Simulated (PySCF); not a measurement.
# FrH at other levels of theory

What do other methods print for FrH?

Method: method and basis as typed in the scripts; program: PySCF 2.14.0.

2 further runs of the same task are left out: 2 that didn't finish.

### 1 Where the work starts

FrH: 2 atoms, charge 0, spin multiplicity 1.

Bond lengths: Fr1–H2 2.525 Å.

### 2 The base run

input.py reads:

```python
from pyscf import gto, scf

mol = gto.M(
    atom='Fr 0 0 0; H 0 0 2.525',
    basis='crenbl',
    ecp={'Fr': 'crenbl'},
    charge=0,
    spin=0,
    verbose=4,
)
mf = scf.UHF(mol)
mf.kernel()
mf.dip_moment()
print('orbital energies (hartree):', [e[max(0, n-3):n+3].round(4) for e, n in zip(mf.mo_energy, mol.nelec)])
```

The run is started by

```sh
$ python input.py
```

The log of this run is left out.

It gives: E(SCF) = -19.465819 Eh, 12 cycles, μ = 8.85 D.

The bond length is a typed value, not an optimised one.

### 3 R2scan (UKS)

Variant 1 changes functional: none (Hartree–Fock) → r2scan; SCF type: UHF → UKS; step after the SCF: none → analyze.

input.py: that of step 2 with these lines changed.

```diff
@@ -1,2 +1,2 @@
-from pyscf import gto, scf
+from pyscf import gto, dft
 
@@ -10,4 +10,5 @@
 )
-mf = scf.UHF(mol)
+mf = dft.UKS(mol, xc='r2scan')
 mf.kernel()
+mf.mulliken_pop()
 mf.dip_moment()
```

The run is started by

```sh
$ python input.py
```

The program printed:

```text
PySCF version 2.14.0

[INPUT] verbose = 4
[INPUT] num. atoms = 2
[INPUT] num. electrons = 10
[INPUT] charge = 0
[INPUT] spin (= nelec alpha-beta = 2S) = 0
[INPUT] symmetry False subgroup None
[INPUT] Mole.unit = angstrom
[INPUT] Symbol           X                Y                Z      unit          X                Y                Z       unit  Magmom
[INPUT]  1 Fr     0.000000000000   0.000000000000   0.000000000000 AA    0.000000000000   0.000000000000   0.000000000000 Bohr   0.0
[INPUT]  2 H      0.000000000000   0.000000000000   2.525000000000 AA    0.000000000000   0.000000000000   4.771558464527 Bohr   0.0

nuclear repulsion = 1.88617619733861
number of shells = 18
number of NR pGTOs = 44
number of NR cGTOs = 44
basis = crenbl
ecp = {'Fr': 'crenbl'}

******** <class 'pyscf.dft.uks.UKS'> ********
method = UKS
initial guess = minao
damping factor = 0
level_shift factor = 0
DIIS = <class 'pyscf.scf.diis.CDIIS'>
diis_start_cycle = 1
diis_space = 8
diis_damp = 0
SCF conv_tol = 1e-09
SCF conv_tol_grad = None
SCF max_cycles = 50
direct_scf = True
direct_scf_tol = 1e-13
number electrons alpha = 5  beta = 5
XC library pyscf.dft.libxc version 7.0.0
    S. Lehtola, C. Steigemann, M. J.T. Oliveira, and M. A.L. Marques.,  SoftwareX 7, 1–5 (2018)
XC functionals = r2scan
    J. W. Furness, A. D. Kaplan, J. Ning, J. P. Perdew, and J. Sun.,  J. Phys. Chem. Lett. 11, 8208-8215 (2020)
    J. W. Furness, A. D. Kaplan, J. Ning, J. P. Perdew, and J. Sun.,  J. Phys. Chem. Lett. 11, 9248-9248 (2020)
    J. W. Furness, A. D. Kaplan, J. Ning, J. P. Perdew, and J. Sun.,  J. Phys. Chem. Lett. 11, 8208-8215 (2020)
    J. W. Furness, A. D. Kaplan, J. Ning, J. P. Perdew, and J. Sun.,  J. Phys. Chem. Lett. 11, 9248-9248 (2020)
radial grids:
    Treutler-Ahlrichs [JCP 102, 346 (1995); DOI:10.1063/1.469408] (M4) radial grids

becke partition: Becke, JCP 88, 2547 (1988); DOI:10.1063/1.454033
pruning grids: <function nwchem_prune>
grids dens level: 3
symmetrized grids: False
atomic radii adjust function: <function treutler_atomic_radii_adjust>
small_rho_cutoff = 0
Set gradient conv threshold to 3.16228e-05
tot grids = 36048
init E= -11.7761209343165
[... the frontier-level lines of each cycle are left out ...]
cycle= 1 E= -19.7140696436376  delta_E= -7.94  |g|= 0.249  |ddm|= 31.9
cycle= 2 E= -19.3645632878822  delta_E= 0.35  |g|= 0.432  |ddm|= 5.09
cycle= 3 E= -19.769828369986  delta_E= -0.405  |g|= 0.11  |ddm|= 3.22
cycle= 4 E= -19.7831204529307  delta_E= -0.0133  |g|= 0.0258  |ddm|= 0.891
cycle= 5 E= -19.7843537567872  delta_E= -0.00123  |g|= 0.00461  |ddm|= 0.23
cycle= 6 E= -19.7843731814729  delta_E= -1.94e-05  |g|= 0.00208  |ddm|= 0.0602
cycle= 7 E= -19.7843804413721  delta_E= -7.26e-06  |g|= 0.000547  |ddm|= 0.022
cycle= 8 E= -19.7843808685079  delta_E= -4.27e-07  |g|= 5.48e-05  |ddm|= 0.00438
cycle= 9 E= -19.7843808739235  delta_E= -5.42e-09  |g|= 2.2e-06  |ddm|= 0.00051
cycle= 10 E= -19.7843808739366  delta_E= -1.31e-11  |g|= 4.36e-07  |ddm|= 7.54e-05
Extra cycle  E= -19.7843808739375  delta_E= -8.6e-13  |g|= 2.86e-07  |ddm|= 7.6e-06
converged SCF energy = -19.7843808739375  <S^2> = 1.8923529e-11  2S+1 = 1
 ** Mulliken pop       alpha | beta **
pop of  0 Fr 6s       -1.17469 | -1.17470
pop of  0 Fr 7s        1.81081 | 1.81081
pop of  0 Fr 8s       -0.44605 | -0.44605
pop of  0 Fr 9s        0.83198 | 0.83198
pop of  0 Fr 10s        0.16025 | 0.16025
pop of  0 Fr 6px      -0.13932 | -0.13932
pop of  0 Fr 6py      -0.13932 | -0.13932
pop of  0 Fr 6pz      -0.14092 | -0.14092
pop of  0 Fr 7px       0.59974 | 0.59974
pop of  0 Fr 7py       0.59974 | 0.59974
pop of  0 Fr 7pz       0.60694 | 0.60694
pop of  0 Fr 8px       0.52018 | 0.52018
pop of  0 Fr 8py       0.52018 | 0.52018
pop of  0 Fr 8pz       0.50576 | 0.50576
pop of  0 Fr 9px       0.02194 | 0.02194
pop of  0 Fr 9py       0.02194 | 0.02194
pop of  0 Fr 9pz       0.02401 | 0.02401
pop of  0 Fr 10px      -0.00293 | -0.00293
pop of  0 Fr 10py      -0.00293 | -0.00293
pop of  0 Fr 10pz       0.02206 | 0.02206
pop of  0 Fr 6dxy     -0.00000 | -0.00000
pop of  0 Fr 6dyz     -0.00005 | -0.00005
pop of  0 Fr 6dz^2    -0.00543 | -0.00543
pop of  0 Fr 6dxz     -0.00005 | -0.00005
pop of  0 Fr 6dx2-y2   -0.00000 | -0.00000
pop of  0 Fr 7dxy      0.00000 | 0.00000
pop of  0 Fr 7dyz      0.00008 | 0.00008
pop of  0 Fr 7dz^2     0.00896 | 0.00896
pop of  0 Fr 7dxz      0.00008 | 0.00008
pop of  0 Fr 7dx2-y2    0.00000 | 0.00000
pop of  0 Fr 8dxy      0.00000 | 0.00000
pop of  0 Fr 8dyz      0.00037 | 0.00037
pop of  0 Fr 8dz^2     0.07136 | 0.07136
pop of  0 Fr 8dxz      0.00037 | 0.00037
pop of  0 Fr 8dx2-y2   -0.00000 | 0.00000
pop of  0 Fr 9dxy      0.00000 | 0.00000
pop of  0 Fr 9dyz     -0.00000 | -0.00000
pop of  0 Fr 9dz^2     0.02629 | 0.02629
pop of  0 Fr 9dxz     -0.00000 | -0.00000
pop of  0 Fr 9dx2-y2    0.00000 | 0.00000
pop of  1 H 1s        0.00265 | 0.00265
pop of  1 H 2s        0.05052 | 0.05052
pop of  1 H 3s        0.23895 | 0.23894
pop of  1 H 4s        0.40656 | 0.40656
In total             5.00000 | 5.00000
 ** Mulliken atomic charges   ( Nelec_alpha | Nelec_beta ) **
charge of  0Fr =      0.39736  (     4.30132      4.30132 )
charge of  1H =     -0.39736  (     0.69868      0.69868 )
Dipole moment(X, Y, Z, Debye):  0.00000,  0.00000, -7.55403
orbital energies (hartree): [array([-0.4678, -0.4569, -0.1189, -0.0348,  0.0113,  0.0113]), array([-0.4678, -0.4569, -0.1189, -0.0348,  0.0113,  0.0113])]
```

Run time: 3.3 s. Hardware: 1 thread, shared host.

This run: E(SCF) = -19.784381 Eh, 10 cycles, μ = 7.55 D.

### 4 Revtpss (UKS)

Variant 2 changes functional: none (Hartree–Fock) → revtpss; SCF type: UHF → UKS; step after the SCF: none → analyze.

input.py: that of step 2 with these lines changed.

```diff
@@ -1,2 +1,2 @@
-from pyscf import gto, scf
+from pyscf import gto, dft
 
@@ -10,4 +10,5 @@
 )
-mf = scf.UHF(mol)
+mf = dft.UKS(mol, xc='revtpss')
 mf.kernel()
+mf.mulliken_pop()
 mf.dip_moment()
```

The run is started by

```sh
$ python input.py
```

The program printed:

```text
[... 37 set-up lines left out, the same as in an earlier log ...]
XC functionals = revtpss
    J. P. Perdew, A. Ruzsinszky, G. I. Csonka, L. A. Constantin, and J. Sun.,  Phys. Rev. Lett. 103, 026403 (2009)
    J. P. Perdew, A. Ruzsinszky, G. I. Csonka, L. A. Constantin, and J. Sun.,  Phys. Rev. Lett. 106, 179902 (2011)
    J. P. Perdew, A. Ruzsinszky, G. I. Csonka, L. A. Constantin, and J. Sun.,  Phys. Rev. Lett. 103, 026403 (2009)
    J. P. Perdew, A. Ruzsinszky, G. I. Csonka, L. A. Constantin, and J. Sun.,  Phys. Rev. Lett. 106, 179902 (2011)
[... 11 set-up lines left out, the same as in an earlier log ...]
init E= -11.8007645143952
[... the frontier-level lines of each cycle are left out ...]
cycle= 1 E= -19.6889946889207  delta_E= -7.89  |g|= 0.264  |ddm|= 31.4
cycle= 2 E= -19.2384669223443  delta_E= 0.451  |g|= 0.441  |ddm|= 3.43
cycle= 3 E= -19.7420635217629  delta_E= -0.504  |g|= 0.145  |ddm|= 2.67
cycle= 4 E= -19.7618438793338  delta_E= -0.0198  |g|= 0.0492  |ddm|= 0.815
cycle= 5 E= -19.7656193369884  delta_E= -0.00378  |g|= 0.00635  |ddm|= 0.407
cycle= 6 E= -19.7656238220098  delta_E= -4.49e-06  |g|= 0.00578  |ddm|= 0.0916
cycle= 7 E= -19.7656838398866  delta_E= -6e-05  |g|= 0.000239  |ddm|= 0.0483
cycle= 8 E= -19.7656839306877  delta_E= -9.08e-08  |g|= 1.71e-05  |ddm|= 0.00245
cycle= 9 E= -19.7656839312043  delta_E= -5.17e-10  |g|= 8.84e-07  |ddm|= 0.000111
Extra cycle  E= -19.7656839312026  delta_E= 1.7e-12  |g|= 1.43e-06  |ddm|= 1.94e-05
converged SCF energy = -19.7656839312026  <S^2> = 1.0125234e-12  2S+1 = 1
 ** Mulliken pop       alpha | beta **
pop of  0 Fr 6s       -1.16160 | -1.16160
pop of  0 Fr 7s        1.77712 | 1.77712
pop of  0 Fr 8s       -0.36220 | -0.36220
pop of  0 Fr 9s        0.76916 | 0.76916
pop of  0 Fr 10s        0.16006 | 0.16006
pop of  0 Fr 6px      -0.13983 | -0.13983
pop of  0 Fr 6py      -0.13983 | -0.13983
pop of  0 Fr 6pz      -0.14110 | -0.14110
pop of  0 Fr 7px       0.60028 | 0.60028
pop of  0 Fr 7py       0.60028 | 0.60028
pop of  0 Fr 7pz       0.60583 | 0.60583
pop of  0 Fr 8px       0.51827 | 0.51827
pop of  0 Fr 8py       0.51827 | 0.51827
pop of  0 Fr 8pz       0.50663 | 0.50663
pop of  0 Fr 9px       0.02444 | 0.02444
pop of  0 Fr 9py       0.02444 | 0.02444
pop of  0 Fr 9pz       0.02111 | 0.02111
pop of  0 Fr 10px      -0.00354 | -0.00354
pop of  0 Fr 10py      -0.00354 | -0.00354
pop of  0 Fr 10pz       0.01788 | 0.01788
pop of  0 Fr 6dxy     -0.00000 | -0.00000
pop of  0 Fr 6dyz     -0.00004 | -0.00004
pop of  0 Fr 6dz^2    -0.00490 | -0.00490
pop of  0 Fr 6dxz     -0.00004 | -0.00004
pop of  0 Fr 6dx2-y2   -0.00000 | -0.00000
pop of  0 Fr 7dxy      0.00000 | 0.00000
pop of  0 Fr 7dyz      0.00007 | 0.00007
pop of  0 Fr 7dz^2     0.00809 | 0.00809
pop of  0 Fr 7dxz      0.00007 | 0.00007
pop of  0 Fr 7dx2-y2    0.00000 | 0.00000
pop of  0 Fr 8dxy      0.00000 | 0.00000
pop of  0 Fr 8dyz      0.00036 | 0.00036
pop of  0 Fr 8dz^2     0.06826 | 0.06826
pop of  0 Fr 8dxz      0.00036 | 0.00036
pop of  0 Fr 8dx2-y2   -0.00000 | -0.00000
pop of  0 Fr 9dxy      0.00000 | 0.00000
pop of  0 Fr 9dyz     -0.00000 | -0.00000
pop of  0 Fr 9dz^2     0.02273 | 0.02273
pop of  0 Fr 9dxz     -0.00000 | -0.00000
pop of  0 Fr 9dx2-y2    0.00000 | 0.00000
pop of  1 H 1s        0.00261 | 0.00261
pop of  1 H 2s        0.04899 | 0.04899
pop of  1 H 3s        0.24177 | 0.24177
pop of  1 H 4s        0.41955 | 0.41955
In total             5.00000 | 5.00000
 ** Mulliken atomic charges   ( Nelec_alpha | Nelec_beta ) **
charge of  0Fr =      0.42586  (     4.28707      4.28707 )
charge of  1H =     -0.42586  (     0.71293      0.71293 )
Dipole moment(X, Y, Z, Debye):  0.00000,  0.00000, -7.41229
orbital energies (hartree): [array([-0.4563, -0.4446, -0.1211, -0.0473, -0.0052, -0.0052]), array([-0.4563, -0.4446, -0.1211, -0.0473, -0.0052, -0.0052])]
```

Wall time 4.2 s (1 thread, shared host).

Outcome: E(SCF) = -19.765684 Eh, 9 cycles, μ = 7.41 D.

[end of part 1 of 2]
